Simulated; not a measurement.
**C7H15NO: a spread of methods and bases**

How do the results and run time of C7H15NO respond when the settings are drawn wide?

The runs use an electronic-structure code, Gaussian basis; the settings change from run to run.

## (1) The geometry

The structure was relaxed beforehand with PBE0-D4 in a triple-zeta def2 set.

SMILES `CN(C)C(=O)C(C)(C)C`, 24 atoms, charge 0, spin multiplicity 1.

Atoms are counted from 1 here; the program's logs count them from 0.

Bond lengths: C1–N2 1.445 Å, C1–H10 1.086 Å, C1–H11 1.095 Å, C1–H12 1.095 Å, N2–C3 1.439 Å, N2–C4 1.368 Å, C3–H13 1.096 Å, C3–H14 1.097 Å, C3–H15 1.081 Å, C4–O5 1.219 Å, C4–C6 1.545 Å, C6–C7 1.532 Å, C6–C8 1.533 Å, C6–C9 1.529 Å, C7–H16 1.089 Å, C7–H17 1.093 Å, C7–H18 1.093 Å, C8–H19 1.093 Å and more. Angles: N2–C1–H10 109.0°, N2–C1–H11 110.3°, N2–C1–H12 110.3°, H10–C1–H11 109.5°, H10–C1–H12 109.5°, H11–C1–H12 108.1°, C1–N2–C3 113.1°, C1–N2–C4 118.2°, C3–N2–C4 128.7°, N2–C3–H13 110.2°, N2–C3–H14 110.3°, N2–C3–H15 112.5°, H13–C3–H14 107.6°, H13–C3–H15 108.1°, H14–C3–H15 108.1°, N2–C4–O5 119.9°, N2–C4–C6 120.9°, O5–C4–C6 119.2° and more.

## (2) HSE06/6-31++G**

Input file in.yaml:

```yaml
crystal:
  periodic: [false, false, false]
  atoms:
    - {symbol: C, position_ang: [0.549506, -1.678170, -2.255294]}
    - {symbol: N, position_ang: [0.397792, -1.068919, -0.954151]}
    - {symbol: C, position_ang: [0.883336, -1.896929, 0.117385]}
    - {symbol: C, position_ang: [-0.169803, 0.173324, -0.884039]}
    - {symbol: O, position_ang: [-0.529122, 0.735696, -1.904641]}
    - {symbol: C, position_ang: [-0.364377, 0.880822, 0.475061]}
    - {symbol: C, position_ang: [-1.319888, 0.100906, 1.384580]}
    - {symbol: C, position_ang: [0.977631, 1.169689, 1.156421]}
    - {symbol: C, position_ang: [-1.020761, 2.230735, 0.185419]}
    - {symbol: H, position_ang: [0.162752, -1.000761, -3.010938]}
    - {symbol: H, position_ang: [0.001363, -2.625714, -2.297711]}
    - {symbol: H, position_ang: [1.605894, -1.886889, -2.456463]}
    - {symbol: H, position_ang: [1.945821, -2.123340, -0.031360]}
    - {symbol: H, position_ang: [0.340778, -2.849682, 0.137117]}
    - {symbol: H, position_ang: [0.772801, -1.427159, 1.084728]}
    - {symbol: H, position_ang: [-0.940204, -0.865113, 1.714904]}
    - {symbol: H, position_ang: [-1.528684, 0.693800, 2.279119]}
    - {symbol: H, position_ang: [-2.270349, -0.073466, 0.874458]}
    - {symbol: H, position_ang: [0.804570, 1.780873, 2.046283]}
    - {symbol: H, position_ang: [1.627780, 1.737737, 0.486629]}
    - {symbol: H, position_ang: [1.523823, 0.281698, 1.472197]}
    - {symbol: H, position_ang: [-0.396822, 2.843020, -0.465367]}
    - {symbol: H, position_ang: [-1.983580, 2.105106, -0.309476]}
    - {symbol: H, position_ang: [-1.175458, 2.762533, 1.128041]}
basis:
  gaussian: {orbitals: "6-31++G**"}
hamiltonian: {xc: {name: HSE06}}
```

On the command line:

```sh
> dft run in.yaml --threads 5 --pin off --events-out ev --progress --plain --max-ram 66560MiB --backend cpu
```

Standard output:

```text
Functional definition: HSE06
  name "HSE06"
  cite "Heyd, Scuseria & Ernzerhof, J. Chem. Phys. 118, 8207 (2003) doi:10.1063/1.1564060"
  cite "Krukau, Vydrov, Izmaylov & Scuseria, J. Chem. Phys. 125, 224106 (2006) doi:10.1063/1.2404663"
  cite "Heyd & Scuseria, J. Chem. Phys. 120, 7274 (2004) doi:10.1063/1.1668634"
  cite "Ernzerhof & Perdew, J. Chem. Phys. 109, 3313 (1998) doi:10.1063/1.476928"
  cite "Perdew, Burke & Ernzerhof, Phys. Rev. Lett. 77, 3865 (1996) doi:10.1103/PhysRevLett.77.3865"
  parent pbe
  parameter a = 0.25
  parameter omega = 0.11/bohr
  # The whole range is PBE's own exchange, as in plane waves. The composition of these papers is wPBEh.
  exchange = pbe_x - a*pbe_x_sr(omega) + a*exact_x_sr(omega)
  correlation = pbe_c
2719 factors; their error is unknown
221 factors; integrals over basis functions are off by at most 4.2e-7 eV
mean field evaluation 1: about -11006.7983 eV, gradient 9.6e1 eV
mean field evaluation 2: about -10990.5845 eV, gradient 1.2e2 eV
mean field evaluation 4: about -11028.3561 eV, gradient 6.8e0 eV
mean field evaluation 8: about -11028.4660 eV, gradient 2.0e-1 eV
mean field evaluation 16: about -11028.3900 eV, gradient 7.0e-4 eV
mean field -11028.39001221 eV, -405.2858576374 hartree, gradient 6.1e-5 eV, S^2 0.000000; 0 other end points of the search recorded, 0 dependent functions left out
reference -11028.39012260 eV, -405.2858616941 hartree; 36, 36 occupied and 225, 225 virtual orbitals, 2719 factors
Total energy: -11028.39012260 eV, -405.2858616941 hartree
```

It took 5.5 s on 5 threads of AMD EPYC 7R13, shared host.

## (3) B2PLYP/STO-3G

This run has a point charge of -1.00 e beside it, high accuracy.

in.yaml, as its differences from that of step 2:

```diff
@@ -28,3 +28,4 @@
 basis:
-  gaussian: {orbitals: "6-31++G**"}
-hamiltonian: {xc: {name: HSE06}}
+  gaussian: {orbitals: STO-3G, point_charges: [{charge: -1.00, position_ang: [6.755, 0.210, -0.496]}]}
+hamiltonian: {xc: {name: B2PLYP}}
+accuracy: high
```

Launched as before.

Standard output, shortened:

```text
Functional definition: B2PLYP
  name "B2PLYP"
  cite "Grimme, J. Chem. Phys. 124, 034108 (2006) doi:10.1063/1.2148954"
  cite "Becke, Phys. Rev. A 38, 3098 (1988) doi:10.1103/PhysRevA.38.3098"
  cite "Lee, Yang & Parr, Phys. Rev. B 37, 785 (1988) doi:10.1103/PhysRevB.37.785"
[...]
1512 factors; integrals over basis functions are off by at most 2.1e-9 eV
[...]
mean field -10879.80886648 eV, -399.8256012439 hartree, gradient 6.9e-8 eV, S^2 0.000000; 0 other end points of the search recorded, 0 dependent functions left out
9 core orbitals not correlated: weight in the atoms' cores, before any rotation towards them, 1.000 or more for the frozen orbitals, at most 0.000 for the correlated occupied ones
reference -10879.80889676 eV, -399.8256023564 hartree; 27, 27 occupied and 24, 24 virtual orbitals, 1512 factors
second order -16.45728697 eV of doubles, -0.00000000 eV of singles
Total energy: -10884.25236424 eV, -399.9888967745 hartree
```

Wall time 3.3 s (5 threads of AMD EPYC 7R13, shared host).

## (4) SVWN5/6-31++G**

Options: finite nuclei.

in.yaml, as its differences from that of step 3:

```diff
@@ -28,4 +28,4 @@
 basis:
-  gaussian: {orbitals: STO-3G, point_charges: [{charge: -1.00, position_ang: [6.755, 0.210, -0.496]}]}
-hamiltonian: {xc: {name: B2PLYP}}
-accuracy: high
+  gaussian: {orbitals: "6-31++G**", nuclear_model: gaussian}
+hamiltonian: {xc: {name: SVWN5}}
+output: {forces: true}
```

Launched as before.

Standard output, shortened:

```text
Functional definition: SVWN5
  name "SVWN5"
  cite "Dirac, Proc. Camb. Phil. Soc. 26, 376 (1930) doi:10.1017/S0305004100016108"
  cite "Slater, Phys. Rev. 81, 385 (1951) doi:10.1103/PhysRev.81.385"
  cite "Vosko, Wilk & Nusair, Can. J. Phys. 58, 1200 (1980) doi:10.1139/p80-159"
[...]
2642 factors; their error is unknown
[...]
mean field -10945.10884741 eV, -402.2253312812 hartree, gradient 1.4e-5 eV, S^2 0.000000; 0 other end points of the search recorded, 0 dependent functions left out
[...]
reference -10945.10894559 eV, -402.2253348891 hartree; 36, 36 occupied and 225, 225 virtual orbitals, 2642 factors
Total energy: -10945.10894559 eV, -402.2253348891 hartree
Atom 0 at     0.549506    -1.678170    -2.255294 Å, force    -0.011477     0.141548     0.547532 eV/Å
Atom 1 at     0.397792    -1.068919    -0.954151 Å, force     0.131833    -0.289036    -0.014361 eV/Å
[...]
Atom 14 at     0.772801    -1.427159     1.084728 Å, force    -0.078780     0.288906     0.489058 eV/Å
Atom 15 at    -0.940204    -0.865113     1.714904 Å, force     0.196450    -0.437391     0.133159 eV/Å
Atom 16 at    -1.528684     0.693800     2.279119 Å, force    -0.075950     0.248228     0.356544 eV/Å
Atom 17 at    -2.270349    -0.073466     0.874458 Å, force    -0.374657    -0.061378    -0.202827 eV/Å
Atom 18 at     0.804570     1.780873     2.046283 Å, force    -0.082607     0.245566     0.356434 eV/Å
Atom 19 at     1.627780     1.737737     0.486629 Å, force     0.250139     0.228550    -0.265103 eV/Å
Atom 20 at     1.523823     0.281698     1.472197 Å, force     0.228493    -0.423496     0.129917 eV/Å
Atom 21 at    -0.396822     2.843020    -0.465367 Å, force     0.257062     0.234024    -0.298853 eV/Å
Atom 22 at    -1.983580     2.105106    -0.309476 Å, force    -0.388070    -0.066114    -0.235133 eV/Å
Atom 23 at    -1.175458     2.762533     1.128041 Å, force    -0.051167     0.190282     0.380520 eV/Å
Dipole moment:     0.274261    -0.492839     0.479247 e Å
```

Wall time 3.2 s (5 threads of AMD EPYC 7R13, shared host).

Largest force 1.242 eV/Å, dipole 3.55 D.

## (5) RPBE/aug-cc-pVDZ

This run has D3(BJ) dispersion, high accuracy.

in.yaml, as its differences from that of step 4:

```diff
@@ -28,4 +28,4 @@
 basis:
-  gaussian: {orbitals: "6-31++G**", nuclear_model: gaussian}
-hamiltonian: {xc: {name: SVWN5}}
-output: {forces: true}
+  gaussian: {orbitals: aug-cc-pVDZ}
+hamiltonian: {xc: {name: RPBE}, dispersion: d3bj}
+accuracy: high
```

On the command line:

```sh
> dft run in.yaml --threads 5 --pin off --events-out ev --progress --plain --max-ram 66560MiB --backend cuda --devices 0, --max-vram 37GiB
```

Standard output:

```text
Functional definition: RPBE
  name "RPBE"
  cite "Hammer, Hansen & Nørskov, Phys. Rev. B 59, 7413 (1999) doi:10.1103/PhysRevB.59.7413"
  cite "Perdew, Burke & Ernzerhof, Phys. Rev. Lett. 77, 3865 (1996) doi:10.1103/PhysRevLett.77.3865"
  parameter kappa = 0.804
  parameter beta = 0.06672455060314922
  exchange = rpbe_x(kappa = kappa, mu = beta*pi^2/3)
  correlation = pbe_c(beta = beta)
6661 factors; integrals over basis functions are off by at most 3.5e-9 eV
mean field evaluation 1: about -11013.5697 eV, gradient 1.1e2 eV
mean field evaluation 2: about -10866.5671 eV, gradient 2.4e2 eV
mean field evaluation 4: about -11041.0016 eV, gradient 2.9e1 eV
mean field evaluation 8: about -11042.7288 eV, gradient 4.8e-1 eV
mean field evaluation 16: about -11042.7377 eV, gradient 1.6e-3 eV
mean field -11042.73771497 eV, -405.8131259888 hartree, gradient 8.1e-8 eV, S^2 0.000000; 0 other end points of the search recorded, 0 dependent functions left out
reference -11042.73772790 eV, -405.8131264639 hartree; 36, 36 occupied and 306, 306 virtual orbitals, 6661 factors
Total energy: -11045.39370502 eV, -405.9107318228 hartree
```

It took 12 s on 1 × H100 (card shared with other runs) with 5 threads of AMD EPYC 7R13, shared host; peak host memory 1.6 GiB.

## (6) RPA/def2-SVPD

This run has the search for lower states set to off.

in.yaml, as its differences from that of step 5:

```diff
@@ -28,4 +28,5 @@
 basis:
-  gaussian: {orbitals: aug-cc-pVDZ}
-hamiltonian: {xc: {name: RPBE}, dispersion: d3bj}
-accuracy: high
+  gaussian: {orbitals: def2-SVPD}
+hamiltonian: {xc: {name: HF}}
+correlation: {method: rpa}
+scf: {lower_state_search: off}
```

Launched as before.

Standard output, shortened:

```text
Functional definition: HF
  name "HF"
  cite "Fock, Z. Phys. 61, 126 (1930) doi:10.1007/BF01340294"
  parent pbe
[...]
3015 factors; integrals over basis functions are off by at most 1.0e-3 eV
[...]
mean field -10961.99108532 eV, -402.8457420810 hartree, gradient 2.9e-6 eV, S^2 0.000000; 0 other end points of the search recorded, 0 dependent functions left out
9 core orbitals not correlated: weight in the atoms' cores, before any rotation towards them, 1.000 or more for the frozen orbitals, at most 0.000 for the correlated occupied ones
reference -10961.99108532 eV, -402.8457420810 hartree; 27, 27 occupied and 267, 267 virtual orbitals, 3015 factors
Total energy: -11006.74407502 eV, -404.4903841180 hartree
Checks for a lower state left out: stability, starts, cluster_reference, orbital_swaps, neighbouring_geometries, increment
```

It took 12 s on 1 × H100 (card shared with other runs) with 5 threads of AMD EPYC 7R13, shared host; peak host memory 1.9 GiB.

(Part 1 of 2 ends here.)
